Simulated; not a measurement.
**Molecular dynamics of PbBrF**

Input file:

```yaml
crystal:
  lattice:
    - [8.53753, 0.0, 0.0]
    - [0.0, 8.53753, 0.0]
    - [0.0, 0.0, 7.81559]
  atoms:
    - { symbol: Pb, position: [0.00734538, 0.26724963, 0.74261544] }
    - { symbol: Pb, position: [0.29705232, -0.04476205, 0.2936032] }
    - { symbol: Br, position: [0.23737145, -0.01580756, 0.70241524] }
    - { symbol: Br, position: [-0.00056986, 0.23423272, 0.38917708] }
    - { symbol: F, position: [0.28177488, 0.22725381, -0.03075612] }
    - { symbol: F, position: [0.01245306, -0.04873693, 0.04584921] }
    - { symbol: Pb, position: [-0.01225205, 0.70387639, 0.80680917] }
    - { symbol: Pb, position: [0.24867288, 0.49481196, 0.18558226] }
    - { symbol: Br, position: [0.26457385, 0.50262478, 0.662517] }
    - { symbol: Br, position: [0.03164408, 0.7088812, 0.40309263] }
    - { symbol: F, position: [0.26789728, 0.7347778, 0.02773596] }
    - { symbol: F, position: [0.01802007, 0.47558068, 0.01408488] }
    - { symbol: Pb, position: [0.48342739, 0.1970329, 0.7680768] }
    - { symbol: Pb, position: [0.77676914, -0.02362912, 0.13538945] }
    - { symbol: Br, position: [0.7571724, 0.01644346, 0.70511207] }
    - { symbol: Br, position: [0.53749648, 0.2703628, 0.35406285] }
    - { symbol: F, position: [0.68846021, 0.27414215, 0.03710801] }
    - { symbol: F, position: [0.521923, -0.00719814, -0.02556234] }
    - { symbol: Pb, position: [0.47736123, 0.75612263, 0.83431999] }
    - { symbol: Pb, position: [0.75736385, 0.4606543, 0.2096186] }
    - { symbol: Br, position: [0.7471431, 0.48823948, 0.65735944] }
    - { symbol: Br, position: [0.51574076, 0.72779179, 0.3534527] }
    - { symbol: F, position: [0.75480915, 0.71023574, 0.00673672] }
    - { symbol: F, position: [0.48451635, 0.51221616, 0.07538496] }
basis:
  ecutwfc: 420.0
kpoints:
  mp_grid: { grid: [2, 2, 2] }
hamiltonian:
  xc: pbe
scf:
  occupations: { method: fermi_dirac, width: 0.05 }
  lower_state_search: "off"
md:
  timestep: 2
  n_steps: 400
  ensemble: nvt_langevin
  temperature: 1560.0
  initial_velocities: maxwell_boltzmann
  seed: 781115
  friction: 0.01
```

Command:

```bash
$ dft run input.yaml --threads 4 --pin off --max-ram 10240MiB --backend cpu --events-out ev --progress --plain --runs-dir out
```

It goes on from the last frame of an earlier run, with new velocities.

Output, in part (step lines):

```
md step     0: t =     0.00 fs  T =  1495.0 K  F+E_penalty+E_count = -123997.64862287 eV  E_kin = 4.637849 eV  (9 SCF iters)
md step     1: t =     2.00 fs  T =  1472.2 K  F+E_penalty+E_count = -123997.67775025 eV  E_kin = 4.567019 eV  (8 SCF iters)
md step     2: t =     4.00 fs  T =  1438.1 K  F+E_penalty+E_count = -123997.66821988 eV  E_kin = 4.461388 eV  (8 SCF iters)
md step     3: t =     6.00 fs  T =  1537.5 K  F+E_penalty+E_count = -123997.62871825 eV  E_kin = 4.769716 eV  (8 SCF iters)
md step     4: t =     8.00 fs  T =  1478.5 K  F+E_penalty+E_count = -123997.55774269 eV  E_kin = 4.586665 eV  (8 SCF iters)
md step     5: t =    10.00 fs  T =  1458.0 K  F+E_penalty+E_count = -123997.46384068 eV  E_kin = 4.523097 eV  (7 SCF iters)
md step     6: t =    12.00 fs  T =  1542.3 K  F+E_penalty+E_count = -123997.35460584 eV  E_kin = 4.784589 eV  (7 SCF iters)
md step     7: t =    14.00 fs  T =  1480.4 K  F+E_penalty+E_count = -123997.23359841 eV  E_kin = 4.592413 eV  (7 SCF iters)
[... lines left out ...]
md step   400: t =   800.00 fs  T =  1971.4 K  F+E_penalty+E_count = -123996.77854472 eV  E_kin = 6.115603 eV  (8 SCF iters)
```

The steps, from the saved trajectory:

| time (fs) | T (K) | potential energy less start (eV) |
| --- | --- | --- |
| 0 | 1495 | 0.000 |
| 26 | 1472 | 0.913 |
| 52 | 2194 | 0.127 |
| 78 | 2031 | 0.593 |
| 104 | 1977 | 0.752 |
| 130 | 1158 | 1.585 |
| 156 | 1472 | 0.685 |
| 182 | 1367 | 0.213 |
| 208 | 1152 | 0.362 |
| 234 | 1698 | -0.289 |
| 260 | 1474 | 0.269 |
| 286 | 1563 | 0.384 |
| 312 | 1817 | 0.414 |
| 338 | 1851 | -0.079 |
| 364 | 1079 | 0.348 |
| 390 | 1129 | 0.272 |
| 416 | 1399 | 0.026 |
| 442 | 1518 | 0.119 |
| 468 | 1734 | -0.231 |
| 494 | 1177 | 0.889 |
| 520 | 1545 | 1.460 |
| 546 | 1987 | 1.065 |
| 572 | 2001 | 1.042 |
| 598 | 1485 | 1.718 |
| 624 | 1513 | 1.850 |
| 650 | 1146 | 2.121 |
| 676 | 966 | 2.196 |
| 702 | 1323 | 1.981 |
| 728 | 1622 | 1.717 |
| 754 | 2121 | 1.116 |
| 780 | 1734 | 0.899 |

All steps were run. A run of 0.8 ps of so small a system gives no equilibrium averages.

Mean squared displacements from the first frame to the last, about the centre of mass: Pb 0.53 Å², Br 0.25 Å², F 0.45 Å².

Last frame:

```xyz
24
Lattice="8.5375 0.0000 0.0000 0.0000 8.5375 0.0000 0.0000 0.0000 7.8156" Properties=species:S:1:pos:R:3
Pb -0.139 1.454 5.854
Pb 1.736 -0.726 0.928
Br 2.004 -0.126 4.858
Br -0.611 1.764 2.649
F 2.225 1.539 -0.779
F -0.214 -0.087 -0.033
Pb -0.409 6.395 5.866
Pb 2.187 3.372 0.847
Br 2.101 3.585 4.366
Br 0.388 5.889 2.527
F 1.781 5.743 -0.411
F 0.131 3.604 -0.257
Pb 4.309 2.235 5.530
Pb 6.281 -0.260 0.929
Br 5.964 -0.646 5.352
Br 4.454 1.670 2.254
F 6.575 1.964 -0.403
F 3.863 -0.583 -0.341
Pb 3.474 6.129 5.943
Pb 6.925 4.003 1.168
Br 6.189 4.423 4.965
Br 4.041 6.431 2.112
F 6.306 6.164 0.243
F 3.836 3.739 -0.846
```

Time of the run: 18 min on 4 threads of AMD EPYC 9R45 (Zen 5), with other jobs on the host, peak memory 2.3 GiB.
